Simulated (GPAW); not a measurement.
# TePb2Se (R-3m) in GPAW: reference runs

Aim: a first look at TePb2Se with PBEsol, on the cell as given.

All numbers are computed with GPAW 26.7.0; they aren't measurements. Logs are shortened: lines on timing, memory, paths and dates and some standing lists are left out, and cuts for length are marked. The log counts tension as positive stress, the text compression.

### Step 1. The structure

The structure is trigonal, space group R-3m (No. 166). Conventional cell: a = 4.494 Å, b = 4.494 Å, c = 22.005 Å, α = 90.00°, β = 90.00°, γ = 120.00°. Around Pb (site symmetry 3m) lie 3 Se at 3.11 Å and 3 Te at 3.25 Å. Around Te (site symmetry -3m) lie 6 Pb at 3.25 Å. Se (site symmetry -3m) is surrounded by 6 Pb at 3.11 Å.

The cell comes from a database or a generator and needn't be the stable form of this composition.

### Step 2. Single point, PBEsol

Contents of run.py:

```python
from ase import Atoms
from ase.dft.bandgap import bandgap
from ase.io import write
from ase.units import Bohr, GPa
from gpaw import GPAW, PW, setup_paths
from gpaw.elf import elf_from_dft_calculation

setup_paths.insert(0, '.')

atoms = Atoms(['Pb', 'Pb', 'Te', 'Se'],
              cell=[[2.2470990907, 1.2973632649, 7.3349964561],
                    [-2.2470990907, 1.2973632649, 7.3349964561],
                    [0.0, -2.5947265298, 7.3349964561]],
              scaled_positions=[[0.25530263, 0.25530263, 0.25530263],
                                [0.74469737, 0.74469737, 0.74469737],
                                [0.5, 0.5, 0.5],
                                [0.0, 0.0, 0.0]],
              pbc=True)

calc = GPAW(mode=PW(600),
            xc='PBEsol',
            kpts={'size': (7, 7, 7), 'gamma': True},
            occupations={'name': 'fermi-dirac', 'width': 0.05},
            nbands=33,
            convergence={'density': 1e-05, 'energy': 1e-05},
            maxiter=150,
            txt='gpaw.txt')
atoms.calc = calc
energy = atoms.get_potential_energy()
forces = atoms.get_forces()
stress = atoms.get_stress()
calc.write('gs.gpw')
write('result.traj', atoms)
print(f'Energy: {energy:.6f} eV')
print('Forces (eV/A):')
print(forces.round(4))
print('Stress (GPa):', (stress / GPa).round(3))
print('Fermi level:', round(calc.get_fermi_level(), 4), 'eV')
print(f'Gap: {bandgap(calc)[0]:.4f} eV, direct: {bandgap(calc, direct=True)[0]:.4f} eV')

# fields on the real-space grid
write('density.cube', atoms, data=calc.get_pseudo_density() * Bohr**3)
write('potential.cube', atoms, data=calc.get_electrostatic_potential())
write('elf.cube', atoms, data=elf_from_dft_calculation(calc).data)
```

Potentials or basis: PAW data sets generated in the run's folder for this functional, pw.

The run is started by

```sh
> gpaw-setup -f PBEsol Pb Se Te
> OMP_NUM_THREADS=1 python run.py
```

gpaw.txt:

```text
__  _  _
 | _ |_)|_||  |
 |__||  | ||/\| - 26.7.0

Input parameters:
  mode=PW(ecut=600.0),
  convergence={'density': 1e-05, 'energy': 1e-05},
  kpts=MonkhorstPack(size=(7, 7, 7), gamma=True),
  maxiter=150,
  nbands=33,
  occupations=Occupations(name='fermi-dirac', width=0.05),
  xc=XC(name='PBEsol')

Diagonalizing LCAO Hamiltonian
Converting LCAO to pw mode

       Pb

       Te

       Pb

       Se

Atoms  # Å, Bohr magnetons
|   | symbol |         x |         y |         z |    initial magnetic moments |
|---|--------|-----------|-----------|-----------|-----------------------------|
| 0 |     Pb | -0.000000 | -0.000000 |  5.617932 | ( 0.0000,  0.0000,  0.0000) |
| 1 |     Pb |  0.000000 | -0.000000 | 16.387058 | ( 0.0000,  0.0000,  0.0000) |
| 2 |     Te |  0.000000 |  0.000000 | 11.002495 | ( 0.0000,  0.0000,  0.0000) |
| 3 |     Se |  0.000000 |  0.000000 |  0.000000 | ( 0.0000,  0.0000,  0.0000) |

Unit cell  # Å
| periodic |         x |         y |        z |  lengths |    angles |
|----------|-----------|-----------|----------|----------|-----------|
|      yes |  2.247099 |  1.297363 | 7.334996 | 7.780410 | 33.574050 |
|      yes | -2.247099 |  1.297363 | 7.334996 | 7.780410 | 33.574050 |
|      yes |  0.000000 | -2.594727 | 7.334996 | 7.780410 | 33.574050 |

Number of symmetries: 12
Symmetry operations  # r_c * U_cc + t_c -> r_c
|    | kind |            matrix            |
|----|------|------------------------------|
|  0 |  E   |  1, 0, 0,  0, 1, 0,  0, 0, 1 |
|  1 |  σ   |  1, 0, 0,  0, 0, 1,  0, 1, 0 |
|  2 |  σ   |  0, 1, 0,  1, 0, 0,  0, 0, 1 |
|  3 |  C3  |  0, 1, 0,  0, 0, 1,  1, 0, 0 |
|  4 |  C3  |  0, 0, 1,  1, 0, 0,  0, 1, 0 |
|  5 |  σ   |  0, 0, 1,  0, 1, 0,  1, 0, 0 |
|  6 |  C2  |  0, 0,-1,  0,-1, 0, -1, 0, 0 |
|  7 |  S6  |  0, 0,-1, -1, 0, 0,  0,-1, 0 |
|  8 |  S6  |  0,-1, 0,  0, 0,-1, -1, 0, 0 |
|  9 |  C2  |  0,-1, 0, -1, 0, 0,  0, 0,-1 |
| 10 |  C2  | -1, 0, 0,  0, 0,-1,  0,-1, 0 |
| 11 |  i   | -1, 0, 0,  0,-1, 0,  0, 0,-1 |

BZ-sampling:
  Number of BZ points: 343
  Number of IBZ points: 44

  Monkhorst-Pack size: [7, 7, 7]
  Monkhorst-Pack shift: [0, 0, 0]

K-points  # in reciprocal-cell coordinates
|     |                                coordinates |     weight |
|-----|--------------------------------------------|------------|
|   0 | (  0.00000000,   0.00000000,   0.00000000) | 0.00291545 |
|   1 | (  0.14285714,   0.00000000,  -0.14285714) | 0.01749271 |
|   2 | (  0.14285714,   0.00000000,   0.00000000) | 0.01749271 |
|   3 | (  0.14285714,   0.14285714,  -0.14285714) | 0.01749271 |
|   4 | (  0.14285714,   0.14285714,   0.00000000) | 0.01749271 |
|   5 | (  0.14285714,   0.14285714,   0.14285714) | 0.00583090 |
|   6 | (  0.28571429,  -0.14285714,  -0.14285714) | 0.01749271 |
|   7 | (  0.28571429,   0.00000000,  -0.28571429) | 0.01749271 |
|   8 | (  0.28571429,   0.00000000,  -0.14285714) | 0.03498542 |
|   9 | (  0.28571429,   0.00000000,   0.00000000) | 0.01749271 |
| ... |                                            |            |
|  43 | (  0.42857143,   0.42857143,   0.42857143) | 0.00583090 |

Plane wave coefficients: 4303
Cutoff: 600.0 eV

Spin-components: 1 (collinear spins)
Bands:           33
Projectors:      22
Spin-degeneracy: 2
Datatype:        complex128

Parallelization:
  kpt:    1
  domain: 1
  band:   1

Density:
  Valence electrons: 40.0
  Components: 1
  Grid points: [45 45 45]
  Charge: 0.0  # |e|

Potential:
  Grid points: [45 45 45]

species:
  Pb:
    name:    Lead
    Z:       82.0
    valence: 14
    core:    68
    charge:  0.0  # [|e|]
    compensation charges:
      type: gauss
      rc: 0.38  # [Å]
      lmax: 2
    cutoffs:
      filter: 2.36  # [Å]
      core: 2.43  # [Å]
    projectors
    | kind |    occ | energy [eV] | rcut [Å] |
    |------|--------|-------------|----------|
    |   6s |  2.000 |     -12.024 |    1.259 |
    |   6p |  2.000 |      -3.525 |    1.275 |
    |   5d | 10.000 |     -21.194 |    1.217 |
    |    s |        |      15.187 |    1.259 |
    |    p |        |      23.686 |    1.275 |
    |    d |        |       6.017 |    1.217 |

    Using partial waves for Pb as LCAO basis

  Te:
    name:    Tellurium
    Z:       52.0
    valence: 6
    core:    46
    charge:  0.0  # [|e|]
    compensation charges:
      type: gauss
      rc: 0.36  # [Å]
      lmax: 2
    cutoffs:
      filter: 2.09  # [Å]
      core: 3.17  # [Å]
    projectors
    | kind |    occ | energy [eV] | rcut [Å] |
    |------|--------|-------------|----------|
    |   5s |  2.000 |     -15.132 |    1.180 |
    |   5p |  4.000 |      -5.970 |    1.196 |
    |    s |        |      12.080 |    1.180 |
    |    p |        |      21.241 |    1.196 |
    |    d |        |       0.000 |    1.238 |

    Using partial waves for Te as LCAO basis

  Se:
    name:    Selenium
    Z:       34.0
    valence: 6
    core:    28
    charge:  0.0  # [|e|]
    compensation charges:
      type: gauss
      rc: 0.27  # [Å]
      lmax: 2
    cutoffs:
      filter: 1.77  # [Å]
      core: 2.67  # [Å]
    projectors
    | kind |    occ | energy [eV] | rcut [Å] |
    |------|--------|-------------|----------|
    |   4s |  2.000 |     -17.281 |    0.847 |
    |   4p |  4.000 |      -6.511 |    1.005 |
    |    s |        |       9.930 |    0.847 |
    |    p |        |      20.700 |    1.005 |
    |    d |        |       0.000 |    0.847 |

    Using partial waves for Se as LCAO basis

Reference energy: -1385016.228704  # eV

eigensolver:
  PPCG
  Converge bands: occupied
  niter=2

density mixing:
  MSR1-Mixer
  Pratt-step length: 0.05
  Maximum mixing coefficient: 0.75
  Old densities: 10
  SVD Regularization: 0.005
  Good broyden scale: 1.0
  Trust region scale: 1.0
  Backstep threshold: 4.0
  History deletion threshold: 6.0
  Fourier metric: weight=20.0, sigma=0.015

occupation numbers:
  Fermi-Dirac:
    width: 0.0500  # eV

poisson solver:
  ecut: 4800.0  # eV

xc functional:
  name: PBEsol with 2 nearest neighbor stencil

convergence criteria:
- Maximum integral of absolute [dens]ity change: 1e-05 electrons / valence electron
- Maximum [total energy] change in last 3 cyles: 1e-05 eV / valence electron
- Maximum integral of absolute [eigenst]ate change: 4e-08 eV^2 / valence electron
maximum number of iterations: 150

SCF iterations
|iter     | |      energy | eigst |  dens |
|---------|-|-------------|-------|-------|
|iter:   1| |  -18.005376 | -0.08 |       |
|iter:   2| |  -17.925613 | -1.86 | -1.30 |
|iter:   3| |  -17.634932 | -1.94 | -1.34 |
|iter:   4| |  -17.634125 | -3.40 | -1.89 |
|iter:   5| |  -17.633841 | -3.72 | -2.26 |
|iter:   6| |  -17.632221 | -4.27 | -2.46 |
|iter:   7| |  -17.632235 | -5.71 | -3.33 |
|iter:   8| |  -17.632237c| -6.67 | -3.88 |
|iter:   9| |  -17.632237c| -7.75c| -4.56 |
|iter:  10| |  -17.632237c| -8.10c| -5.21c|

Converged in 10 steps
Energy contributions relative to reference atoms: (reference = -1385016.228704)

Energy contributions:
  Kinetic:          27.801820
  Coulomb:         -30.022110
  Zero:              0.029296
  External:          0.000000
  Xc:              -15.441229
  Entropy:          -0.000026
  Spinorbit:         0.000000
  ----------------------------
  Free energy:     -17.632250
  Extrapolated:    -17.632237

dipole moment: (0.000000, 0.000000, -81.075766)  # |e|*Ang

Fermi level: 5.610
Eigenvalues  # (at kpt = [0.000, 0.000, 0.000])
| band index |      eig [eV] | occ [0-2] |
|------------|---------------|-----------|
|          0 |       -11.326 |     2.000 |
|        ... |               |           |
|         12 |        -3.130 |     2.000 |
|         13 |        -0.647 |     2.000 |
|         14 |         3.656 |     2.000 |
|         15 |         3.656 |     2.000 |
|         16 |         3.865 |     2.000 |
|         17 |         4.518 |     2.000 |
[... 8 lines left out ...]
|         26 |        11.441 |     0.000 |
|         27 |        11.503 |     0.000 |
|        ... |               |           |
|         32 |        13.815 |     0.000 |

Gap: 0.536 eV
Transition (v -> c):
  (s=0, k=0, n=19, [0.00, 0.00, 0.00]) -> (s=0, k=0, n=20, [0.00, 0.00, 0.00])
No difference between direct/indirect transitions

Forces  # eV/Ang
|        x |        y |        z |
|----------|----------|----------|
| -0.00000 | -0.00000 |  0.01011 |  # Pb   0
|  0.00000 |  0.00000 | -0.01011 |  # Pb   1
|  0.00000 |  0.00000 | -0.00000 |  # Te   2
|  0.00000 | -0.00000 | -0.00000 |  # Se   3

Stress tensor  # eV/Ang^3
|         x |         y |        z |
|-----------|-----------|----------|
|  0.012734 | -0.000000 | 0.000000 |
| -0.000000 |  0.012734 | 0.000000 |
|  0.000000 |  0.000000 | 0.012634 |

# Writing to gs.gpw (mode='')
```

It took 4.3 min on 1 thread of Arm Neoverse V2, shared host; peak memory 0.41 GiB.

What came out:

| Item | Value |
| --- | --- |
| Free energy | -17.6322 eV |
| Pressure | -2.0 GPa |
| Largest force | 0.010 eV/Å |
| Band gap on the k mesh | 0.54 eV, direct |

Forces in eV/Å, atoms in the order of the input:
```
Pb   0.000  0.000  0.010
Pb   0.000  0.000 -0.010
Te   0.000  0.000  0.000
Se   0.000  0.000  0.000
```

Caveat: spin-orbit coupling is left out, which as a rule narrows the gap of such compounds by several tenths of an eV; an odd mesh through Γ misses points on the zone boundary, where band edges often lie; the program warned that so skewed a cell can give wrong results.
